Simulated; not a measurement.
# C₂H₆BGaO: one molecule under many settings, part 2 of 2

Gaussian basis; the settings change from run to run. The steps go on from the part before.

## (7) B3LYP/def2-mTZVP

Set apart from the defaults: unrestricted orbitals, a point charge of -1.00 e beside it, the search for lower states set to off.

in.yaml

```yaml
crystal:
  periodic: [false, false, false]
  atoms:
    - {symbol: B, position_ang: [-1.355009, -0.495339, 0.216422]}
    - {symbol: C, position_ang: [-0.098792, -0.816833, 0.977546]}
    - {symbol: O, position_ang: [1.140979, -0.384432, 0.686883]}
    - {symbol: C, position_ang: [1.274311, 0.452129, -0.485144]}
    - {symbol: Ga, position_ang: [-0.559004, 0.670368, -1.283131]}
    - {symbol: H, position_ang: [-2.387732, -0.951070, 0.595276]}
    - {symbol: H, position_ang: [-0.866317, 0.182248, 1.331264]}
    - {symbol: H, position_ang: [-0.053428, -1.456818, 1.859920]}
    - {symbol: H, position_ang: [1.999743, -0.040674, -1.140118]}
    - {symbol: H, position_ang: [1.735028, 1.388065, -0.152372]}
    - {symbol: H, position_ang: [-0.829768, 1.452346, -2.606555]}
basis:
  gaussian: {orbitals: def2-mTZVP, point_charges: [{charge: -1.00, position_ang: [5.793, -0.983, -0.290]}]}
magnetization: {spin_polarized: true, initial_magnetization: 0}
hamiltonian: {xc: {name: B3LYP}}
scf: {lower_state_search: off}
```

Run with:

```sh
> dft run in.yaml --threads 4 --pin off --events-out ev --progress --plain --max-ram 10444MiB
```

What it wrote, cut to the lines that bear on the results:

```text
Functional definition: B3LYP
  name "B3LYP"
  cite "Stephens, Devlin, Chabalowski & Frisch, J. Phys. Chem. 98, 11623 (1994) doi:10.1021/j100096a001"
  cite "Becke, Phys. Rev. A 38, 3098 (1988) doi:10.1103/PhysRevA.38.3098"
  cite "Lee, Yang & Parr, Phys. Rev. B 37, 785 (1988) doi:10.1103/PhysRevB.37.785"
  cite "Vosko, Wilk & Nusair, Can. J. Phys. 58, 1200 (1980) doi:10.1139/p80-159"
[...]
1284 factors; integrals over basis functions are off by at most 9.5e-4 eV
[...]
mean field -57274.00165188 eV, -2104.7807389939 hartree, gradient 6.4e-6 eV, S^2 0.000000; 0 other end points of the search recorded, 0 dependent functions left out
reference -57274.00193525 eV, -2104.7807494076 hartree; 31, 31 occupied and 104, 104 virtual orbitals, 1284 factors
Total energy: -57274.00193525 eV, -2104.7807494076 hartree
Checks for a lower state left out: stability, starts, cluster_reference, orbital_swaps, neighbouring_geometries, increment
```

Run time: 1.4 s. Hardware: 4 threads of INTEL XEON PLATINUM 8581C at 2.10GHz, shared host; peak memory 0.35 GiB.

⟨S²⟩ 0.000.

## (8) B97M-V/6-31G*

Options: multiplicity 3, a grid of angular degree 23.

Changes to in.yaml since step 7:

```diff
@@ -15,5 +15,5 @@
 basis:
-  gaussian: {orbitals: def2-mTZVP, point_charges: [{charge: -1.00, position_ang: [5.793, -0.983, -0.290]}]}
-magnetization: {spin_polarized: true, initial_magnetization: 0}
-hamiltonian: {xc: {name: B3LYP}}
-scf: {lower_state_search: off}
+  gaussian: {orbitals: "6-31G*", final_grid: {core_spheres: 8, valence_spheres: 7, degree: 23}}
+magnetization: {spin_polarized: true, initial_magnetization: 2}
+hamiltonian: {xc: {name: B97M-V}}
+output: {forces: true}
```

Launched as before.

What it wrote, cut to the lines that bear on the results:

```text
Functional definition: B97M-V
  name "B97M-V"
  cite "Mardirossian & Head-Gordon, J. Chem. Phys. 142, 074111 (2015) doi:10.1063/1.4907719"
  cite "Becke, J. Chem. Phys. 107, 8554 (1997) doi:10.1063/1.475007"
  cite "Vydrov & Van Voorhis, J. Chem. Phys. 133, 244103 (2010) doi:10.1063/1.3521275"
  # Of w^i u^j: cxij and so on, Table III.
[...]
  gx(w, u) = cx00 + cx01*u + cx02*u^2 + (cx10 + cx11*u)*w
  gss(w, u) = css00 + css02*u^2 + css10*w + (css32*w^3 + css42*w^4)*u^2
  gos(w, u) = cos00 + cos01*u + cos03*u^3 + cos10*w + cos32*w^3*u^2
[...]
      + integral(e_c_pw_mod_opposite_spin*gos(b97_w_opposite, b97_u_opposite)) + vv10(b, c)
1266 factors; their error is unknown
[...]
mean field -57249.78899738 eV, -2103.8909403531 hartree, gradient 4.5e-5 eV, S^2 2.004971; 2 other end points of the search recorded, 0 dependent functions left out
[...]
Atom 1 at    -0.098792    -0.816833     0.977546 Å, force     0.747559     0.942185     1.093407 eV/Å
Atom 2 at     1.140979    -0.384432     0.686883 Å, force    -0.034240     0.013123    -0.563715 eV/Å
Atom 3 at     1.274311     0.452129    -0.485144 Å, force     1.006495    -0.589423     1.277102 eV/Å
Atom 4 at    -0.559004     0.670368    -1.283131 Å, force    -0.411098     0.542854    -1.462622 eV/Å
Atom 5 at    -2.387732    -0.951070     0.595276 Å, force    -0.296876     0.346550    -0.384583 eV/Å
Atom 6 at    -0.866317     0.182248     1.331264 Å, force     0.520604    -0.455293     0.559514 eV/Å
Atom 7 at    -0.053428    -1.456818     1.859920 Å, force    -0.290127    -0.154306    -0.213022 eV/Å
Atom 8 at     1.999743    -0.040674    -1.140118 Å, force    -0.191170    -0.008864    -0.230285 eV/Å
Atom 9 at     1.735028     1.388065    -0.152372 Å, force    -0.341971     0.169872    -0.099081 eV/Å
Atom 10 at    -0.829768     1.452346    -2.606555 Å, force    -0.239392    -0.023990     0.077587 eV/Å
Dipole moment:     0.241183    -0.080572     0.373944 e Å
```

It took 3 s on 4 threads of INTEL XEON PLATINUM 8581C at 2.10GHz, shared host.

Largest force 1.730 eV/Å, dipole 2.17 D, ⟨S²⟩ 2.005.

## (9) revPBE0/def2-mTZVPP

Options: atoms shaken by 0.03 Å, a point charge of 1.00 e beside it, D3(BJ) with three-body dispersion.

in.yaml

```yaml
crystal:
  periodic: [false, false, false]
  atoms:
    - {symbol: B, position_ang: [-1.374092, -0.521449, 0.195687]}
    - {symbol: C, position_ang: [-0.137556, -0.808365, 1.016937]}
    - {symbol: O, position_ang: [1.157960, -0.386295, 0.722879]}
    - {symbol: C, position_ang: [1.238589, 0.445742, -0.471236]}
    - {symbol: Ga, position_ang: [-0.562106, 0.657542, -1.302494]}
    - {symbol: H, position_ang: [-2.378849, -0.985594, 0.590759]}
    - {symbol: H, position_ang: [-0.877025, 0.167803, 1.341462]}
    - {symbol: H, position_ang: [-0.074869, -1.475503, 1.801424]}
    - {symbol: H, position_ang: [2.003015, -0.050328, -1.126988]}
    - {symbol: H, position_ang: [1.732429, 1.395730, -0.186513]}
    - {symbol: H, position_ang: [-0.904143, 1.434537, -2.580604]}
basis:
  gaussian: {orbitals: def2-mTZVPP, point_charges: [{charge: 1.00, position_ang: [5.407, -0.426, 0.576]}]}
hamiltonian: {xc: {name: revPBE0}, dispersion: d3bjatm}
```

Same command.

What it wrote, cut to the lines that bear on the results:

```text
Functional definition: revPBE0
  name "revPBE0"
  cite "Zhang & Yang, Phys. Rev. Lett. 80, 890 (1998) doi:10.1103/PhysRevLett.80.890"
  cite "Adamo & Barone, J. Chem. Phys. 110, 6158 (1999) doi:10.1063/1.478522"
  cite "Perdew, Burke & Ernzerhof, Phys. Rev. Lett. 77, 3865 (1996) doi:10.1103/PhysRevLett.77.3865"
[...]
1455 factors; their error is unknown
[...]
mean field -57266.68937700 eV, -2104.5120178484 hartree, gradient 2.6e-5 eV, S^2 0.000000; 0 other end points of the search recorded, 0 dependent functions left out
reference -57266.68941966 eV, -2104.5120194164 hartree; 31, 31 occupied and 116, 116 virtual orbitals, 1455 factors
Total energy: -57267.17307630 eV, -2104.5297934701 hartree
```

Run time: 1.1 s. Hardware: 4 threads of INTEL XEON PLATINUM 8581C at 2.10GHz, shared host; peak memory 0.33 GiB.

## (10) B3LYP/def2-TZVP

Set apart from the defaults: D3(BJ) dispersion, relativity set to none.

in.yaml

```yaml
crystal:
  periodic: [false, false, false]
  atoms:
    - {symbol: B, position_ang: [-1.355009, -0.495339, 0.216422]}
    - {symbol: C, position_ang: [-0.098792, -0.816833, 0.977546]}
    - {symbol: O, position_ang: [1.140979, -0.384432, 0.686883]}
    - {symbol: C, position_ang: [1.274311, 0.452129, -0.485144]}
    - {symbol: Ga, position_ang: [-0.559004, 0.670368, -1.283131]}
    - {symbol: H, position_ang: [-2.387732, -0.951070, 0.595276]}
    - {symbol: H, position_ang: [-0.866317, 0.182248, 1.331264]}
    - {symbol: H, position_ang: [-0.053428, -1.456818, 1.859920]}
    - {symbol: H, position_ang: [1.999743, -0.040674, -1.140118]}
    - {symbol: H, position_ang: [1.735028, 1.388065, -0.152372]}
    - {symbol: H, position_ang: [-0.829768, 1.452346, -2.606555]}
basis:
  gaussian: {orbitals: def2-TZVP}
hamiltonian: {xc: {name: B3LYP}, dispersion: d3bj, pseudopotentials: {relativity: none}}
output: {forces: true}
```

The command is unchanged.

What it wrote, cut to the lines that bear on the results:

```text
Functional definition: B3LYP
  name "B3LYP"
  cite "Stephens, Devlin, Chabalowski & Frisch, J. Phys. Chem. 98, 11623 (1994) doi:10.1021/j100096a001"
  cite "Becke, Phys. Rev. A 38, 3098 (1988) doi:10.1103/PhysRevA.38.3098"
  cite "Lee, Yang & Parr, Phys. Rev. B 37, 785 (1988) doi:10.1103/PhysRevB.37.785"
  cite "Vosko, Wilk & Nusair, Can. J. Phys. 58, 1200 (1980) doi:10.1139/p80-159"
[...]
1347 factors; their error is unknown
[...]
mean field -57274.44651396 eV, -2104.7970873737 hartree, gradient 1.7e-5 eV, S^2 0.000000; 0 other end points of the search recorded, 0 dependent functions left out
[...]
reference -57274.44679554 eV, -2104.7970977217 hartree; 31, 31 occupied and 177, 177 virtual orbitals, 1347 factors
Total energy: -57274.84790896 eV, -2104.8118383680 hartree
Atom 0 at    -1.355009    -0.495339     0.216422 Å, force    -0.151882    -0.115695     0.062881 eV/Å
Atom 1 at    -0.098792    -0.816833     0.977546 Å, force    -0.239410    -0.172218     0.229317 eV/Å
Atom 2 at     1.140979    -0.384432     0.686883 Å, force     0.205858    -0.103800     0.168443 eV/Å
Atom 3 at     1.274311     0.452129    -0.485144 Å, force     0.291727     0.221918    -0.239906 eV/Å
Atom 4 at    -0.559004     0.670368    -1.283131 Å, force    -0.156528     0.060713    -0.152140 eV/Å
Atom 5 at    -2.387732    -0.951070     0.595276 Å, force     0.083050     0.033502    -0.065528 eV/Å
Atom 6 at    -0.866317     0.182248     1.331264 Å, force     0.009735     0.046272     0.079165 eV/Å
Atom 7 at    -0.053428    -1.456818     1.859920 Å, force    -0.009128     0.026338    -0.062541 eV/Å
Atom 8 at     1.999743    -0.040674    -1.140118 Å, force    -0.026600     0.020678     0.021236 eV/Å
Atom 9 at     1.735028     1.388065    -0.152372 Å, force    -0.013749    -0.035870    -0.014703 eV/Å
Atom 10 at    -0.829768     1.452346    -2.606555 Å, force     0.006926     0.018161    -0.026223 eV/Å
Dipole moment:     0.104335     0.057682     0.042490 e Å
```

Wall time 2.7 s (4 threads of INTEL XEON PLATINUM 8581C at 2.10GHz, shared host); peak memory 0.6 GiB.

Largest force 0.438 eV/Å, dipole 0.61 D.

## (11) All runs side by side

```
              level  charge  multiplicity               geometry  functions  energy (eV)   time
 B3LYP5/aug-cc-pVDZ       0             1                relaxed        182   -57265.696  2.1 s
B2GP-PLYP/def2-SVPD       0             1                relaxed        169   -57240.843    8 s
         HF/cc-pVDZ       0             1                relaxed        113   -57195.766  3.2 s
   PBE0-DH/def2-SVP       0             1                 shaken        118   -57242.848  3.4 s
   B2GP-PLYP/STO-3G       0             3                relaxed         44   -56572.146   14 s
   B3LYP/def2-mTZVP       0             1  relaxed, point charge        135   -57274.002  1.4 s
      B97M-V/6-31G*       0             3                relaxed        107   -57249.789    3 s
revPBE0/def2-mTZVPP       0             1   shaken, point charge        147   -57267.173  1.1 s
    B3LYP/def2-TZVP       0             1                relaxed        208   -57274.848  2.7 s
```

## (12) Summary of results

What follows sums up all 2 parts.

| quantity | value |
| --- | --- |
| runs | 9 |
| quickest | revPBE0/def2-mTZVPP, 1.1 s |
| slowest | B2GP-PLYP/STO-3G, 14 s |
| spread of total energies, same state and geometry | 79.1 eV |
| dipole, same state and geometry | 0.43 to 0.61 D |

What this shows: B2GP-PLYP/STO-3G took 12 times as long as revPBE0/def2-mTZVPP. The jobs differ in tasks and options as well as level. The totals spread over 79 eV; they can't be compared across methods or bases. At the PBE0-D4/def2-TZVP geometry and in the same state, the sound runs without point charges leave forces up to 0.52 eV/Å (HF/cc-pVDZ), against 7.4 eV/Å where the atoms were moved. At that geometry and state the dipole changes by 42 % between the lowest and highest value.

Hardware for the timed runs behind this: 4 threads of Intel Xeon Platinum 8581C. The machines were shared, and the program was a development build.
